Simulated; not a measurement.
**MoPbS3: what a guessed cell relaxes into**

Aim: relax a trial structure of MoPbS3 and see where it ends.

Program: an electronic-structure code. Level of theory: DFT PBE, scalar-relativistic, plane waves, PAW. These are calculated values, not measurements.

**1. The starting structure**

It takes space group Pm-3m (No. 221, cubic). Conventional cell: a = 4.687 Å, b = 4.687 Å, c = 4.687 Å, α = 90.00°, β = 90.00°, γ = 90.00°. Mo (site symmetry m-3m) has 6 S at 2.34 Å as nearest neighbours. Around Pb (site symmetry m-3m) lie 12 S at 3.31 Å. Around S (site symmetry 4/mmm) lie 2 Mo at 2.34 Å and 4 Pb at 3.31 Å.

As a file:

```
Mo Pb S
1.0
     4.68653    0.00000    0.00000
     0.00000    4.68653    0.00000
     0.00000    0.00000    4.68653
Mo Pb S
1 1 3
Direct
  0.00000 0.00000 0.00000
  0.50000 0.50000 0.50000
  0.50000 0.00000 0.00000
  0.00000 0.50000 0.00000
  0.00000 0.00000 0.50000
```

Recipe of the guess: species swapped into a database cell of RbCuBr3 (Pm-3m, No. 221), with Pb on the Rb sites, Mo on the Cu sites and S on the Br sites. Its size is a rough estimate.

**2. Probe: one point on a coarse mesh**

input.yaml reads:

```yaml
crystal:
  lattice:
    - [4.68653293, 0.0, 0.0]
    - [0.0, 4.68653293, 0.0]
    - [0.0, 0.0, 4.68653293]
  atoms:
    - { symbol: Mo, position: [0.0, 0.0, 0.0], spin: 1.0 }
    - { symbol: Pb, position: [0.5, 0.5, 0.5] }
    - { symbol: S, position: [0.5, 0.0, 0.0] }
    - { symbol: S, position: [0.0, 0.5, 0.0] }
    - { symbol: S, position: [0.0, 0.0, 0.5] }
basis:
  ecutwfc: 420
kpoints:
  mp_grid: { grid: [4, 4, 4] }
hamiltonian:
  xc: pbe
scf:
  occupations: { method: gaussian, width: 0.1 }
  lower_state_search: "off"
output:
  forces: true
  stress: true
  eigenvalues: true
  populations: true
magnetization:
  spin_polarized: true
```

Command:

```bash
$ dft run input.yaml --threads 1 --pin off --max-ram 2560MiB --backend cpu --events-out ev --progress --plain --runs-dir out
```

What it wrote, cut to the lines that bear on the results:

```text
[...]
SCF converged after 15 iterations
Magnetization: 1.1272 μB (23.5636 up, 22.4364 down)
Absolute magnetization: 1.1277 μB (∫|ρ↑−ρ↓|, with the PAW one-centre terms)
Spin contamination: 0.0073 ħ² per cell (⟨S²⟩ above its minimum at these occupations)
Per-site moments (μB) at R_I (Å): [(0.5502148075813061, 0.9665974168125001), (0.032807881796942245, 1.3669751762110371), (0.05885508991704308, 0.9665974168125001), (0.0588550899170432, 0.9665974168125001), (0.05885508991704321, 0.9665974168125001)]
Free energy (F): -19569.552841 eV
[...]
E sigma→0 (E₀):  -19569.545250 eV
Entropy (-TS):   -0.015181 eV (-3.036 meV/atom)
Fermi energy:    10.394125 eV
[...]
--- Forces (eV/Å), atoms counted from 1 ---
  atom   1  Mo    -0.00000000     0.00000000     0.00000000
  atom   2  Pb     0.00000000    -0.00000000     0.00000000
  atom   3  S      0.00000000    -0.00000000    -0.00000000
  atom   4  S      0.00000000    -0.00000000    -0.00000000
  atom   5  S      0.00000000     0.00000000     0.00000000
[...]
--- Stress (GPa, compression-positive) ---
        5.301722      -0.000000       0.000000
        0.000000       5.301722       0.000000
        0.000000       0.000000       5.301722
  P = ⅓ Tr σ = 5.3017 GPa (53.017 kbar)
--- Band table (eV; the first three rows and the last of 20) ---
[...]
--- Löwdin populations: 5 sites ---
  site symbol       q [e]    m [muB]
     0     Mo     13.6463     0.7665
     1     Pb     13.3131     0.0715
     2      S      6.2708     0.0892
     3      S      6.2708     0.0892
     4      S      6.2708     0.0892
  spilling = 0.004961 (of n_electrons = 46.000000)
```

Wall time 5.7 s (1 thread of Arm Neoverse V2, shared host); peak memory 0.38 GiB.

Site by site:

```
atom  moment in the atom's sphere (μB)  Löwdin electrons
 Mo1                              0.55             13.65
 Pb2                              0.03             13.31
  S3                              0.06              6.27
  S4                              0.06              6.27
  S5                              0.06              6.27
```

The Löwdin counts miss 0.23 of the 46 electrons, which the atomic orbitals do not span, so they are no charges.

From the probe: pressure 5.3 GPa, largest force 0.00 eV/Å, gap on this mesh none (metal). A guess like this is first relaxed loosely on the coarse mesh.

**3. A loose first relaxation**

Edit input.yaml of step 2 so:

```diff
@@ -27 +27,6 @@
   spin_polarized: true
+relax:
+  adjacent_minimum: "off"
+  f_tol: 0.04
+  max_steps: 70
+  cell: { stress_tol: 0.4 }
```

Command:

```bash
$ dft run input.yaml --threads 1 --pin off --max-ram 2560MiB --backend cpu --events-out ev --progress --plain --runs-dir out
```

What it wrote, cut to the lines that bear on the results:

```text
Warning: RAYON_NUM_THREADS=1 ignored (pool sized by the plan → 1); use --threads N
[...]
Pseudopotentials: kind: paw
Pseudopotential: Mo, paw, valence charge 14, recommended cutoff 420 eV (normal), Mo.paw
Pseudopotential: Pb, paw, valence charge 14, recommended cutoff 420 eV (normal), Pb.paw
Pseudopotential: S, paw, valence charge 6, recommended cutoff 420 eV (normal), S.paw
Functional definition: PBE
[...]
Crystal: 5 atoms, lattice volume = 102.933 Å³
Basis set: ecut = 420 eV, 2007 PW (Γ), exchange–correlation on 64×64×64 points (8 copies of the dense FFT grid, shifted against one another)
Bands: 29, of which v1, the nominal top of the filled ones, is band 23 counted from 1 (22 counted from 0)
Symmetry: 48 space group operations
Space group: Pm-3m (ITA 221), of the structure as read, at distance tolerance 4.7e-5 Å
[...]
  cell:  # Å, volume = 108.9873 Å³
    - [4.776671020447003, -5.140828627596137e-34, 5.135813185032629e-34]
    - [-5.140828627596137e-34, 4.776671020447003, 0.0]
    - [5.135813185032629e-34, 0.0, 4.776671020447003]
  atoms:
    - { symbol: Mo, position: [-1.0273745928779996e-36, -1.7122909881299988e-36, -3.082123778633999e-36] }
    - { symbol: Pb, position: [0.49999999999999994, 0.49999999999999994, 0.49999999999999994] }
    - { symbol: S, position: [0.49999999999999994, -3.210545602743714e-37, -1.7979055375365098e-36] }
    - { symbol: S, position: [6.849163952520109e-37, 0.49999999999999994, -1.797905537536499e-36] }
    - { symbol: S, position: [2.3972073833819846e-36, 1.3912364278556244e-36, 0.49999999999999994] }
--- Löwdin populations: 5 sites ---
  site symbol       q [e]    m [muB]
     0     Mo     13.5848     0.9713
     1     Pb     13.2764     0.1030
     2      S      6.3089     0.0840
     3      S      6.3089     0.0840
     4      S      6.3089     0.0840
  spilling = 0.004611 (of n_electrons = 46.000000)
```

It took 12 s on 1 thread of Arm Neoverse V2, shared host; peak memory 0.38 GiB.

Relaxation path:

```csv
step,energy from step 1 (eV/cell),largest force component (eV/Å),pressure (GPa),volume (Å³)
1,0.0000,0.0000,5.30,102.93
2,-0.0889,0.0000,-0.23,108.99
3,-0.0895,0.0000,-0.23,108.99
```

Step 1 is the start. Step 3 repeats the geometry before it on a plane-wave basis chosen anew for that cell, so its energy need not be comparable with the rows above.

|  | before | after | change |
| --- | --- | --- | --- |
| a (Å) | 4.687 | 4.777 | +1.9 % |
| b (Å) | 4.687 | 4.777 | +1.9 % |
| c (Å) | 4.687 | 4.777 | +1.9 % |
| volume (Å³/atom) | 20.59 | 21.80 | +5.9 % |
| shortest distance (Å) | 2.343 | 2.388 | +1.9 % |
| space group (0.01 Å) | Pm-3m | Pm-3m | same |

Forces and stress were held to the start's 48 operations: a distortion of lower symmetry was not tested.

Site by site:

```
atom  moment in the atom's sphere (μB)  Löwdin electrons
 Mo1                              0.71             13.58
 Pb2                              0.05             13.28
  S3                              0.06              6.31
  S4                              0.06              6.31
  S5                              0.06              6.31
```

The Löwdin counts miss 0.21 of the 46 electrons, which the atomic orbitals do not span, so they are no charges.

**4. Relaxation on the finer mesh**

The end of the coarse run is made exact in the group found at a tolerance of 0.06 Å and reduced to its primitive cell.

input.yaml reads:

```yaml
crystal:
  lattice:
    - [4.7766710204, 0.0, 0.0]
    - [0.0, 4.7766710204, 0.0]
    - [0.0, 0.0, 4.7766710204]
  atoms:
    - { symbol: Mo, position: [0.0, 0.0, 0.0], spin: 0.79 }
    - { symbol: Pb, position: [0.5, 0.5, 0.5] }
    - { symbol: S, position: [0.5, 0.0, 0.0] }
    - { symbol: S, position: [0.0, 0.5, 0.0] }
    - { symbol: S, position: [0.0, 0.0, 0.5] }
basis:
  ecutwfc: 420
kpoints:
  mp_grid: { grid: [8, 8, 8] }
hamiltonian:
  xc: pbe
scf:
  occupations: { method: gaussian, width: 0.1 }
output:
  forces: true
  stress: true
  eigenvalues: true
  populations: true
magnetization:
  spin_polarized: true
relax:
  adjacent_minimum: "off"
  f_tol: 0.01
  max_steps: 80
  cell: { stress_tol: 0.05 }
```

Command:

```bash
$ dft run input.yaml --threads 1 --pin off --max-ram 2560MiB --backend cpu --events-out ev --progress --plain --runs-dir out
```

What it wrote, cut to the lines that bear on the results:

```text
Warning: RAYON_NUM_THREADS=1 ignored (pool sized by the plan → 1); use --threads N
[...]
Pseudopotentials: kind: paw
Pseudopotential: Mo, paw, valence charge 14, recommended cutoff 420 eV (normal), Mo.paw
Pseudopotential: Pb, paw, valence charge 14, recommended cutoff 420 eV (normal), Pb.paw
Pseudopotential: S, paw, valence charge 6, recommended cutoff 420 eV (normal), S.paw
Functional definition: PBE
[...]
Crystal: 5 atoms, lattice volume = 108.987 Å³
Basis set: ecut = 420 eV, 2103 PW (Γ), exchange–correlation on 64×64×64 points (8 copies of the dense FFT grid, shifted against one another)
Bands: 29, of which v1, the nominal top of the filled ones, is band 23 counted from 1 (22 counted from 0)
Symmetry: 48 space group operations
Space group: Pm-3m (ITA 221), of the structure as read, at distance tolerance 4.8e-5 Å
Magnetic group: BNS 221.92 (UNI 1594), of the structure as read, at distance tolerance 4.8e-5 Å
k-points: 35 of 512
[...]
Starting moments: Σ|m| = 0.79 μB on 1 of 5 sites
[...]
WARN: the starting moments were not kept: the SCF closed with an absolute magnetisation of 2.8e-5 μB, where they sum to 0.79 μB in size (1 site). That is at most 0.1 of that sum. Measured as dr2_m measures the in/out step, that magnetisation stands 1.7e-10 eV from none, at or under the [...]
--- Band table (eV; the first three rows and the last of 70) ---
[...]
--- Relaxed structure (3 steps of the walk, 3 accepted, 1 SCFs on fresh bases) ---
  F+E_penalty+E_count = -19569.80223379 eV   max|allowed force component| = 7.310e-30 eV/Å   (the final SCF, on the basis selected at the relaxed cell)
  cell:  # Å, volume = 107.6627 Å³
    - [4.7572409888428435, 5.7777898331617076e-34, 1.925929944387236e-34]
    - [5.135813185032629e-34, 4.7572409888428435, -3.209883240645393e-35]
    - [1.925929944387236e-34, -3.209883240645393e-35, 4.7572409888428435]
  atoms:
    - { symbol: Mo, position: [-7.526306949293853e-35, -1.075186707040984e-35, 1.2095850454193955e-35] }
    - { symbol: Pb, position: [0.5, 0.5, 0.5] }
    - { symbol: S, position: [0.5, 2.6879667675841228e-36, -1.4783817221812302e-35] }
    - { symbol: S, position: [2.2041327494300806e-34, 0.5, 2.5535684292151244e-35] }
    - { symbol: S, position: [1.1289460423894027e-34, -3.763153474639164e-35, 0.5] }
--- Löwdin populations: 5 sites ---
  site symbol       q [e]    m [muB]
     0     Mo     13.6478    -0.0000
     1     Pb     13.2666    -0.0000
     2      S      6.2891    -0.0000
     3      S      6.2891    -0.0000
     4      S      6.2891    -0.0000
  spilling = 0.004747 (of n_electrons = 46.000000)
```

Wall time 49 s (1 thread of Arm Neoverse V2, shared host); peak memory 0.49 GiB.

Step by step:

```
step  E - E(step 1) (eV/cell)  largest force component (eV/Å)  pressure (GPa)  volume (Å³)
   1                   0.0000                          0.0000           -1.10       108.99
   2                  -0.0047                          0.0000            0.15       107.48
   3                  -0.0048                          0.0000            0.00       107.66
   4                  -0.0046                          0.0000            0.00       107.66
```

Step 1 is the start. Step 4 repeats the geometry before it on a plane-wave basis chosen anew for that cell, so its energy need not be comparable with the rows above.

|  | before | after | change |
| --- | --- | --- | --- |
| a (Å) | 4.777 | 4.757 | -0.4 % |
| b (Å) | 4.777 | 4.757 | -0.4 % |
| c (Å) | 4.777 | 4.757 | -0.4 % |
| volume (Å³/atom) | 21.80 | 21.53 | -1.2 % |
| shortest distance (Å) | 2.388 | 2.379 | -0.4 % |
| space group (0.01 Å) | Pm-3m | Pm-3m | same |

Forces and stress were held to the start's 48 operations: a distortion of lower symmetry was not tested.

By site:

```
atom  Löwdin electrons
 Mo1             13.65
 Pb2             13.27
  S3              6.29
  S4              6.29
  S5              6.29
```

The Löwdin counts miss 0.22 of the 46 electrons, which the atomic orbitals do not span, so they are no charges.

**5. The same system, input altered**

Edit input.yaml of step 4 so:

```diff
@@ -19,7 +19,8 @@
   occupations: { method: gaussian, width: 0.1 }
+  convergence: { dr2_threshold: 1.0e-16 }
+  max_iter: 80
 output:
   forces: true
+  eigenvalues: true
   stress: true
-  eigenvalues: true
-  populations: true
 magnetization:
```

Command:

```bash
$ dft run input.yaml --threads 1 --pin off --max-ram 2560MiB --backend cpu --events-out ev --progress --plain --runs-dir out
```

What it wrote, cut to the lines that bear on the results:

```text
Warning: RAYON_NUM_THREADS=1 ignored (pool sized by the plan → 1); use --threads N
[...]
Pseudopotentials: kind: paw
Pseudopotential: Mo, paw, valence charge 14, recommended cutoff 420 eV (normal), Mo.paw
Pseudopotential: Pb, paw, valence charge 14, recommended cutoff 420 eV (normal), Pb.paw
Pseudopotential: S, paw, valence charge 6, recommended cutoff 420 eV (normal), S.paw
Functional definition: PBE
[...]
Crystal: 5 atoms, lattice volume = 108.987 Å³
Basis set: ecut = 420 eV, 2103 PW (Γ), exchange–correlation on 64×64×64 points (8 copies of the dense FFT grid, shifted against one another)
Bands: 29, of which v1, the nominal top of the filled ones, is band 23 counted from 1 (22 counted from 0)
Symmetry: 48 space group operations
Space group: Pm-3m (ITA 221), of the structure as read, at distance tolerance 4.8e-5 Å
Magnetic group: BNS 221.92 (UNI 1594), of the structure as read, at distance tolerance 4.8e-5 Å
k-points: 35 of 512
[...]
Starting moments: Σ|m| = 0.79 μB on 1 of 5 sites
[...]
WARN: the starting moments were not kept: the SCF closed with an absolute magnetisation of 1.0e-10 μB, where they sum to 0.79 μB in size (1 site). That is at most 0.1 of that sum. Measured as dr2_m measures the in/out step, that magnetisation stands 2.4e-21 eV from none, at or under the [...]
--- Stress (GPa, compression-positive) ---
       -0.003213       0.000000      -0.000000
        0.000000      -0.003213       0.000000
       -0.000000       0.000000      -0.003213
  P = ⅓ Tr σ = -0.0032 GPa (-0.032 kbar)
--- Band table (eV; the first three rows and the last of 70) ---
[...]
--- Relaxed structure (3 steps of the walk, 3 accepted, 1 SCFs on fresh bases) ---
  F+E_penalty+E_count = -19569.80223381 eV   max|allowed force component| = 8.183e-29 eV/Å   (the final SCF, on the basis selected at the relaxed cell)
  cell:  # Å, volume = 107.6626 Å³
    - [4.75723894693895, 3.0493890786131233e-34, -3.209883240645393e-35]
    - [4.333342374871281e-34, 4.75723894693895, 0.0]
    - [-3.209883240645393e-35, 0.0, 4.75723894693895]
  atoms:
    - { symbol: Mo, position: [3.2255601211024296e-35, 5.913526888715325e-35, 1.2095850454179894e-35] }
    - { symbol: Pb, position: [0.49999999999999994, 0.49999999999999994, 0.49999999999999994] }
    - { symbol: S, position: [0.49999999999999994, -1.6934190635868598e-34, 1.2095850454179894e-35] }
    - { symbol: S, position: [-1.5590207252069857e-34, 0.49999999999999994, -1.3439833838110078e-36] }
    - { symbol: S, position: [5.3759335351486876e-36, -2.150373414075549e-35, 0.49999999999999994] }
```

Wall time 80 s (1 thread of Arm Neoverse V2, shared host); peak memory 0.49 GiB.

**6. Can this result be trusted?**

This run ends as converged, with warnings (seeded moment not kept). Its log warns: «the starting moments were not kept: the SCF closed with an absolute magnetisation of 1.0e-10 μB, where they sum to 0.79 μB in size (1 site) ...»

The suspect setting: scf.convergence.dr2_threshold is 1.0e-16. The risk: threshold needlessly tight. No harm here: the energy lies within 1 meV an atom of the sound run's.

To undo it: delete scf.convergence.dr2_threshold (the default then holds).

```
    run     ending  energy change  pressure (GPa)  gap (eV)  force (eV/Å)  cycles  time
 step 4  converged              0             0.0      0.00          0.00       -  49 s
altered  converged   0.0 meV/atom             0.0      0.00          0.00       -  80 s
```

Same state: the changed convergence setting leaves the energy within 0.5 meV/atom. Cost: 80 s against 49 s.

**7. Results**

| quantity | value |
| --- | --- |
| symmetry at the end (tolerance 0.05 Å) | space group Pm-3m (No. 221) |
| conventional cell | a = 4.757 Å, b = 4.757 Å, c = 4.757 Å, α = 90.00°, β = 90.00°, γ = 90.00° |
| volume | 21.53 Å³/atom |
| energy over the elements | -0.24 eV/atom |
| gap on the mesh | none (metal) |

The space group Pm-3m (No. 221) is kept, and the volume per atom grows by 4.6 % from the first guess. A negative formation energy is needed for stability but isn't enough; other structures and compounds were not set against it here. No finished test with a distortion of lower symmetry is shown, so the end may be a saddle point. Spin-orbit coupling is left out for Pb. Other magnetic orders were not searched.
